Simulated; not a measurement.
**RuRh: the effect of functional**

Crystal: RuRh.

```xyz
2
Lattice="2.7451 0.0000 0.0000 -1.3725 2.3773 0.0000 0.0000 0.0000 4.3549" Properties=species:S:1:pos:R:3 pbc="T T T"
Rh    1.3725    0.7924    0.0000
Ru    0.0000    0.0000    2.1775
```

The cell comes from a database or a generator and needn't be the stable form of this composition.

The cell isn't the ideal one: volume scaled by 1.04.

Alike in all runs:

```yaml
Program: an electronic-structure code
Task: single point
Potentials_or_basis: built-in PAW
k_mesh: 11 × 11 × 6
Occupations: fermi-dirac, width 0.05 eV
Spin: no spin polarisation
```

Problem. One run gave: pressure -21.9 GPa. Which functional did it use?
A. r2SCAN
B. LDA
C. PBEsol

Solution. B.

```tsv
functional	cutoff	pressure (GPa)
LDA	420 eV (not typed: the program's choice for these potentials)	-21.9
PBEsol	420 eV (not typed: the program's choice for these potentials)	-16.3
r2SCAN	500 eV (not typed: the program's choice for these potentials)	-12.4
```

Caveats: the PAW data sets come from PBE, with cores solved anew for the run's functional, which leaves a small shift of forces and pressure.

Runs at the PBE level aren't shown here.

Wall time of the runs with 2 atoms in the input: LDA single point, 3.2 s; PBEsol single point, 3.5 s; r2SCAN single point, 8.7 s. They ran on one thread of Intel Xeon at 2.3 GHz. This isn't a like-for-like benchmark. The hosts were shared, so the times are rough. The program was a development build.
